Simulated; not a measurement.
# Ta2O5 (I4/mmm): further runs

One crystal, Ta2O5, is run at these levels: LDA+U, r2SCAN+U; tasks: band structure.

All numbers are computed with an electronic-structure code; they aren't measurements. Logs are shortened: lines on timing, memory, paths and dates and some standing lists are left out, and cuts for length are marked.

## (1) The crystal as given

The structure is tetragonal, space group I4/mmm (No. 139). The conventional cell has a = 5.303 Å, b = 5.303 Å, c = 9.587 Å, α = 90.00°, β = 90.00°, γ = 90.00°. Ta (site symmetry 4mm) has 5 O at 1.90 to 1.94 Å as nearest neighbours. Around O (site symmetry 2/m) lie 2 Ta at 1.94 Å. Around O (site symmetry 4/mmm) lie 2 Ta at 1.90 Å.

The cell comes from a database or a generator and needn't be the stable form of this composition.

## (2) Band structure, LDA+U

input.yaml reads:

```yaml
crystal:
  lattice:
    - [-2.651726, 2.651726, 4.793525]
    - [2.651726, -2.651726, 4.793525]
    - [2.651726, 2.651726, -4.793525]
  atoms:
    - { symbol: Ta, position: [0.801911, 0.801911, 0.0] }
    - { symbol: Ta, position: [0.198089, 0.198089, 0.0] }
    - { symbol: O, position: [0.5, 0.5, 0.5] }
    - { symbol: O, position: [0.0, 0.0, 0.5] }
    - { symbol: O, position: [0.0, 0.5, 0.0] }
    - { symbol: O, position: [0.5, 0.0, 0.0] }
    - { symbol: O, position: [0.0, 0.0, 0.0] }
hamiltonian:
  xc: lda
  pseudopotentials: { kind: paw }
  hubbard: { sites: [{ species: Ta, l: d, u_eff: 8.0 }] }
kpoints:
  mp_grid: { grid: [7, 7, 7] }
  band_path:
    path:
      - [[0.0, 0.0, 0.0], [0.5, -0.5, 0.0], [0.5, -0.5, 0.1530091155], [0.3265045578, -0.3265045578, 0.3265045578], [0.0, 0.0, 0.0], [0.5, 0.5, -0.5], [0.6734954422, 0.3265045578, -0.3265045578], [0.5, 0.0, 0.0], [0.75, -0.25, -0.25], [0.8469908845, 0.1530091155, -0.5], [0.5, 0.5, -0.5]]
      - [[0.5, -0.5, 0.0], [0.75, -0.25, -0.25]]
    npoints: 10
scf:
  occupations: { method: fermi_dirac, width: 0.05 }
  n_extra_bands: 17
output:
  forces: true
  stress: true
  eigenvalues: true
  fatbands: true
```

Potentials or basis: built-in PAW.

Command:

```bash
$ dft run input.yaml --threads 4 --pin off --max-ram 11264MiB --backend cpu --events-out ev --progress --plain --runs-dir out
```

Log:

```text
Warning: RAYON_NUM_THREADS=4 ignored (pool sized by the plan → 4); use --threads N
Ta: projections on atomic orbitals take those of the free atom [Kr 4d10 4f14] 5s2 5p6 5d3 6s2, of charge +0.00 (hamiltonian.pseudopotentials.projection_atoms); the dataset's partial waves leave at most 6.0e-5 of an orbital's norm unspanned inside its sphere
O: projections on atomic orbitals take those of the free atom [He] 2s2 2p4, of charge +0.00 (hamiltonian.pseudopotentials.projection_atoms); the dataset's partial waves leave at most 1.9e-8 of an orbital's norm unspanned inside its sphere
scf.n_extra_bands = 17 over 28 filled bands (N_el = 56.0): the run solves 45 bands
Engine: dft, aarch64-unknown-linux-gnu
Pseudopotentials: kind: paw
Pseudopotential: Ta, paw, valence charge 13, recommended cutoff 420 eV (normal), Ta.paw
Pseudopotential: O, paw, valence charge 6, recommended cutoff 420 eV (normal), O.paw
Functional definition: SPW92
  exchange = slater_x
  correlation = pw_c
Crystal: 7 atoms, lattice volume = 134.826 Å³
Basis set: ecut = 420 eV, 2625 PW (Γ)
Bands: 45, of which v1, the nominal top of the filled ones, is band 28 counted from 1 (27 counted from 0)
Symmetry: 16 space group operations
Space group: I4/mmm (ITA 139), of the structure as read, at distance tolerance 5.1e-5 Å
k-points: 40 of 343
Non-local potential: Ta, projectors of the file, l = 0: 3, l = 1: 2, l = 2: 2, l = 3: 1
Non-local potential: O, projectors of the file, l = 0: 2, l = 1: 2, l = 2: 1
PAW form: soft (Blöchl's): semilocal exchange-correlation on the pseudo side does not see the compensation charge
PAW frozen core: Ta, regenerated for the run's functional, and the local potential with it (the file was generated under x = pbe(κ = 0.804, μ = 0.2195149727645171), c = pbe(β = 0.06672455060314922))
PAW frozen core: O, regenerated for the run's functional, and the local potential with it (the file was generated under x = pbe(κ = 0.804, μ = 0.2195149727645171), c = pbe(β = 0.06672455060314922))
PAW one-centre angular grid: Ta, 590 points (default); XC on 64 Gauss nodes
PAW one-centre angular grid: O, 110 points (default); XC on 64 Gauss nodes
Initial density: superposition of atomic densities (chi_scale 0.1, normalization cell, long waves of neutral atoms under a Hubbard term (reshape's long-wave potential 0.00 eV rms, cloud 2.36 Å wide))
Initial wavefunctions: pseudopotential atomic-orbital guess
Functional: x = slater, c = lda
SCF iter   1: F=—  HF=-22133.790473 eV  |F-HF|=—  |Δ(HF+E_count)|=         —  Δρ=7.71e-2  dr2=8.65e0  ethr=3.10e-3  ⟨swp⟩=6.1  Hψ=7438  notcnv=0  defer=100
preconditioner: auto → Resta (q_TF=auto, 2.357 Å⁻¹)  ε∞=2.8  [insulator: Δε(μ)=3.712 eV  Ē_g=14.980 eV  σ=0.050 eV  W_gap=1.00  n_scr=30 (ndim 8)  ℏωp=20.2 eV  f_vac=0.234  D(μ)=0.00/eV (n_scr^D=0)  ε∞_Penn≈2.8]
SCF iter   2: F=—  HF=-22131.936124 eV  |F-HF|=—  |Δ(HF+E_count)|=    1.85e0  Δρ=4.10e-2  dr2=1.18e0  ethr=3.10e-3  ⟨swp⟩=2.9  Hψ=3350  notcnv=0  defer=406
SCF iter   3: F=—  HF=-22131.703127 eV  |F-HF|=—  |Δ(HF+E_count)|=   2.33e-1  Δρ=1.69e-2  dr2=3.82e-1  ethr=2.11e-3  ⟨swp⟩=2.4  Hψ=2551  notcnv=0  defer=377
SCF iter   4: F=—  HF=-22131.620873 eV  |F-HF|=—  |Δ(HF+E_count)|=   8.23e-2  Δρ=4.54e-3  dr2=3.71e-2  ethr=6.83e-4  ⟨swp⟩=2.4  Hψ=2302  notcnv=0  defer=376
SCF iter   5: F=—  HF=-22131.618060 eV  |F-HF|=—  |Δ(HF+E_count)|=   2.81e-3  Δρ=1.46e-3  dr2=3.39e-3  ethr=6.63e-5  ⟨swp⟩=2.7  Hψ=2949  notcnv=0  defer=373
SCF iter   6: F=—  HF=-22131.618467 eV  |F-HF|=—  |Δ(HF+E_count)|=   4.07e-4  Δρ=8.10e-4  dr2=8.64e-4  ethr=6.05e-6  ⟨swp⟩=2.0  Hψ=2176  notcnv=0  defer=373
SCF iter   7: F=—  HF=-22131.618594 eV  |F-HF|=—  |Δ(HF+E_count)|=   1.27e-4  Δρ=1.45e-4  dr2=3.63e-5  ethr=1.54e-6  ⟨swp⟩=2.0  Hψ=2143  notcnv=0  defer=373
SCF iter   8: F=—  HF=-22131.618816 eV  |F-HF|=—  |Δ(HF+E_count)|=   2.23e-4  Δρ=2.03e-5  dr2=6.91e-7  ethr=6.48e-8  ⟨swp⟩=2.0  Hψ=2124  notcnv=0  defer=373
SCF iter   9: F=-22131.618818 eV  HF=-22131.618818 eV  |F-HF|=6.29e-8  |Δ(HF+E_count)|=   1.69e-6  Δρ=3.63e-6  dr2=2.61e-8  ethr=1.79e-10  ⟨swp⟩=12.7  Hψ=10149  notcnv=0
SCF 1 converged in 9 iterations: F = -22131.618818 eV  dr2 = 2.61e-8
NSCF: frozen V_eff on 112 k-points
SCF converged after 9 iterations
Free energy (F): -22131.618818 eV
Harris-Foulkes:  -22131.618818 eV  (|F-HF|=6.29e-8)
Internal energy: -22131.618818 eV  (E = F + TS)
E sigma→0 (E₀):  -22131.618818 eV
Fermi energy:    5.576931 eV
--- Per-component energies (eV) ---
  E_band       = -755.127688
  E_kinetic    = 1589.544032
  E_local      = -5739.813434  (includes V_loc(G=0)·N_el)
  E_nonlocal   = 288.589505
  E_hartree    = 2191.054481
  E_xc         = -788.480538
  E_vxc        = -864.365984  (∫ρ·V_xc dr)
  E_hubbard    = 15.147405  (on-site DFT+U / exact-exchange correction)
  E_vhub       = 9.752226  (the Hubbard potential's part of the band-sum identity)
  E_paw        = -17034.219786  (= ΣΔE_a)
  E_vpaw       = -420.957111  (= ΣTr[D̂ρ^β])
  E_aug_tail   = 0.012875  (compensation charges beyond the density's cutoff)
  E_ewald      = -2654.455770
  E_core_change = 1.002413  (= ΣΔE_core)
  E_smearing   = -0.000000  (= −TS)
  E_closure    = 0.000000  (closes the sum)
  Σ components = -22131.618818   (vs F -22131.618818, Δ=0.00e0)
--- Forces (eV/Å), atoms counted from 1 ---
  atom   1  Ta     0.00000000     0.00000000    -0.16166100
  atom   2  Ta    -0.00000000     0.00000000     0.16166100
  atom   3  O      0.00000000     0.00000000     0.00000000
  atom   4  O      0.00000000     0.00000000    -0.00000000
  atom   5  O      0.00000000     0.00000000     0.00000000
  atom   6  O      0.00000000    -0.00000000    -0.00000000
  atom   7  O      0.00000000    -0.00000000     0.00000000
  max |Σ_I F_I| component: 2.60e-18 eV/Å
--- Stress (GPa, compression-positive) ---
       -5.173435       0.000000       0.000000
        0.000000      -5.173435      -0.000000
        0.000000      -0.000000      -2.711351
  P = ⅓ Tr σ = -4.3527 GPa (-43.527 kbar)
--- Band table (eV; the first three rows and the last of 40) ---
  k-point 0: bands = ["-65.6645", "-65.6632", "-32.3720", "-32.2987", "-32.1120", "-32.1120", "-32.0320", "-32.0320", "-14.1216", "-13.2415", "-12.6566", "-11.9845", "-11.9845", "-2.3011", "-1.9519", "-1.7564", "-0.5925", "-0.5060", "-0.5060", "0.9014", "0.9014", "1.0140", "2.2655", "2.2655", "2.8063", "3.0938", "3.0938", "4.3057", "6.7552", "6.9027", "7.0055", "7.0055", "8.1515", "10.2038", "10.4425", "11.0244", "11.0244", "11.5234", "12.0484", "14.2223", "14.9800", "14.9800", "15.1361", "15.7632", "15.7632"]
  k-point 1: bands = ["-65.6642", "-65.6631", "-32.3721", "-32.2997", "-32.1127", "-32.0947", "-32.0482", "-32.0311", "-14.0669", "-13.1804", "-12.5907", "-12.2164", "-11.9918", "-2.2065", "-1.8248", "-1.4194", "-0.5064", "-0.4741", "-0.3742", "0.5022", "0.9221", "1.0184", "1.9591", "2.2567", "2.5809", "2.7515", "2.8681", "4.0847", "6.9844", "7.0035", "7.4096", "7.4944", "8.4435", "10.1300", "10.3970", "10.9200", "11.0063", "11.3236", "12.0701", "13.4250", "14.8514", "15.1986", "15.3483", "15.3619", "15.3939"]
  k-point 2: bands = ["-65.6626", "-65.6623", "-32.3720", "-32.3007", "-32.1147", "-32.0855", "-32.0574", "-32.0292", "-13.9738", "-13.0544", "-12.6833", "-12.3660", "-12.0094", "-2.1862", "-1.8005", "-1.0275", "-0.5028", "-0.2202", "0.0493", "0.2461", "0.9988", "1.1079", "1.6653", "2.1083", "2.1981", "2.2434", "2.4757", "3.4065", "6.9821", "7.5370", "8.4442", "8.5631", "8.8719", "9.6733", "9.7762", "10.8534", "10.9651", "11.7101", "12.0655", "12.5827", "13.2110", "14.0328", "14.6442", "15.3976", "16.1307"]
  k-point 39: bands = ["-65.6614", "-65.6614", "-32.3708", "-32.3036", "-32.1115", "-32.1113", "-32.0328", "-32.0328", "-13.8438", "-13.4687", "-12.6230", "-12.0872", "-12.0292", "-1.9742", "-1.9175", "-1.8387", "-0.5081", "0.1358", "0.1491", "0.1756", "0.2412", "0.7857", "1.7788", "1.8256", "2.6918", "2.7253", "3.0357", "4.2008", "7.2572", "8.5248", "8.7442", "9.0632", "9.3863", "9.5211", "9.6419", "9.7747", "10.1457", "10.6754", "11.0609", "12.1033", "13.1392", "13.6427", "15.0103", "15.5468", "15.5826"]
Occupation matrices written to <dir>
```

Wall time 12 s (4 threads of Arm Neoverse V1, shared host); peak memory 0.85 GiB.

What came out:

```yaml
Free_energy: -22131.6188 eV
Pressure: -4.4 GPa
Largest_force: 0.162 eV/Å
Band_gap_on_the_k_mesh: 2.45 eV, direct
Band_gap_along_the_path: 2.45 eV, direct
```

Forces in eV/Å, atoms in the order of the input:
```
Ta   0.000  0.000 -0.162
Ta   0.000  0.000  0.162
O    0.000  0.000  0.000
O    0.000  0.000  0.000
O    0.000  0.000  0.000
O    0.000  0.000  0.000
O    0.000  0.000  0.000
```

Levels at the corners of the path, in eV from the valence-band top:
| point | band 25 | band 26 | band 27 | band 28 | band 29 | band 30 | band 31 | band 32 |
| --- | --- | --- | --- | --- | --- | --- | --- | --- |
| Γ | -1.50 | -1.21 | -1.21 | 0.00 | 2.45 | 2.60 | 2.70 | 2.70 |
| X | -2.37 | -2.25 | -2.22 | -2.08 | 2.64 | 4.00 | 4.34 | 5.11 |
| Y | -2.30 | -2.04 | -2.00 | -1.33 | 3.15 | 4.18 | 4.34 | 4.65 |
| S | -2.65 | -1.87 | -1.12 | -0.50 | 3.81 | 3.90 | 4.30 | 4.67 |
| Γ | -1.50 | -1.21 | -1.21 | 0.00 | 2.45 | 2.60 | 2.70 | 2.70 |
| Z | -1.55 | -1.26 | -1.26 | 0.00 | 2.69 | 4.31 | 4.31 | 4.75 |
| S1 | -2.65 | -1.87 | -1.12 | -0.50 | 3.81 | 3.90 | 4.30 | 4.67 |
| N | -2.52 | -2.04 | -0.84 | -0.82 | 3.40 | 4.07 | 4.10 | 4.26 |
| P | -2.27 | -2.27 | -2.23 | -2.23 | 3.31 | 3.31 | 4.27 | 5.11 |
| Y1 | -2.30 | -2.04 | -2.00 | -1.33 | 3.15 | 4.18 | 4.34 | 4.65 |
| Z | -1.55 | -1.26 | -1.26 | 0.00 | 2.69 | 4.31 | 4.31 | 4.75 |
| X | -2.37 | -2.25 | -2.22 | -2.08 | 2.64 | 4.00 | 4.34 | 5.11 |
| P | -2.27 | -2.27 | -2.23 | -2.23 | 3.31 | 3.31 | 4.27 | 5.11 |

Eigenvalues of the final occupation matrices:
```tsv
site	spin	trace	eigenvalues
site 1	1	1.28	0.23 0.23 0.23 0.26 0.33
site 2	1	1.28	0.23 0.23 0.23 0.26 0.33
```

Caveat: the pressure holds a Pulay correction of +0.6 GPa for the finite cutoff; spin-orbit coupling is left out, which moves the levels of the heavy elements; the PAW data sets come from PBE, with cores solved anew for the run's functional, which leaves a small shift of forces and pressure.

## (3) Band structure, r2SCAN+U

Edit input.yaml of step 2 so:

```diff
@@ -14,5 +14,5 @@
 hamiltonian:
-  xc: lda
+  xc: r2scan
   pseudopotentials: { kind: paw }
-  hubbard: { sites: [{ species: Ta, l: d, u_eff: 8.0 }] }
+  hubbard: { sites: [{ species: Ta, l: d, u_eff: 6.2 }] }
 kpoints:
@@ -31,2 +31,2 @@
   eigenvalues: true
-  fatbands: true
+  fatbands: false
```

Potentials or basis: built-in PAW.

Command:

```bash
$ dft run input.yaml --threads 4 --pin off --max-ram 11264MiB --backend cpu --events-out ev --progress --plain --runs-dir out
```

It took 17 s on 4 threads of Arm Neoverse V1, shared host; peak memory 1.3 GiB.

It converged, with:

- Free energy: -22726.8610 eV
- Pressure: -2.0 GPa
- Largest force: 0.196 eV/Å
- Band gap on the k mesh: 3.02 eV, direct
- Band gap along the path: 3.02 eV, direct

Forces on the atoms (eV/Å):
```
Ta   0.000  0.000 -0.196
Ta   0.000  0.000  0.196
O    0.000  0.000  0.000
O    0.000  0.000  0.000
O    0.000  0.000  0.000
O    0.000  0.000  0.000
O    0.000  0.000  0.000
```

Stress tensor (GPa, compression positive):
```
-2.50  0.00  0.00
 0.00 -2.50  0.00
 0.00  0.00 -1.03
```

Levels at the corners of the path, in eV from the valence-band top:
| point | band 24 | band 25 | band 26 | band 27 | band 28 | band 29 | band 30 | band 31 | band 32 | band 33 |
| --- | --- | --- | --- | --- | --- | --- | --- | --- | --- | --- |
| Γ | -2.07 | -1.50 | -1.21 | -1.21 | 0.00 | 3.02 | 3.03 | 3.08 | 3.08 | 4.49 |
| X | -2.44 | -2.37 | -2.22 | -2.20 | -2.11 | 3.06 | 4.48 | 4.75 | 5.55 | 5.62 |
| Y | -2.61 | -2.30 | -2.05 | -1.97 | -1.31 | 3.58 | 4.70 | 4.75 | 5.09 | 5.62 |
| S | -2.70 | -2.64 | -1.88 | -1.12 | -0.50 | 4.27 | 4.43 | 4.80 | 5.11 | 5.39 |
| Γ | -2.07 | -1.50 | -1.21 | -1.21 | 0.00 | 3.02 | 3.03 | 3.08 | 3.08 | 4.49 |
| Z | -2.39 | -1.55 | -1.26 | -1.26 | 0.00 | 3.12 | 4.70 | 4.70 | 5.41 | 5.60 |
| S1 | -2.70 | -2.64 | -1.88 | -1.12 | -0.50 | 4.27 | 4.43 | 4.80 | 5.11 | 5.39 |
| N | -2.67 | -2.54 | -2.06 | -0.84 | -0.82 | 3.90 | 4.50 | 4.67 | 4.87 | 5.10 |
| P | -2.52 | -2.28 | -2.28 | -2.21 | -2.21 | 3.73 | 3.73 | 4.75 | 5.55 | 5.62 |
| Y1 | -2.61 | -2.30 | -2.05 | -1.97 | -1.31 | 3.58 | 4.70 | 4.75 | 5.09 | 5.62 |
| Z | -2.39 | -1.55 | -1.26 | -1.26 | 0.00 | 3.12 | 4.70 | 4.70 | 5.41 | 5.60 |
| X | -2.44 | -2.37 | -2.22 | -2.20 | -2.11 | 3.06 | 4.48 | 4.75 | 5.55 | 5.62 |
| P | -2.52 | -2.28 | -2.28 | -2.21 | -2.21 | 3.73 | 3.73 | 4.75 | 5.55 | 5.62 |

Eigenvalues of the final occupation matrices:
```
  site  spin  trace               eigenvalues
site 1     1   1.26  0.22 0.23 0.23 0.26 0.33
site 2     1   1.26  0.22 0.23 0.23 0.26 0.33
```

Caveat: spin-orbit coupling is left out, which moves the levels of the heavy elements; the PAW data sets come from PBE, with cores solved anew for the run's functional, which leaves a small shift of forces and pressure.
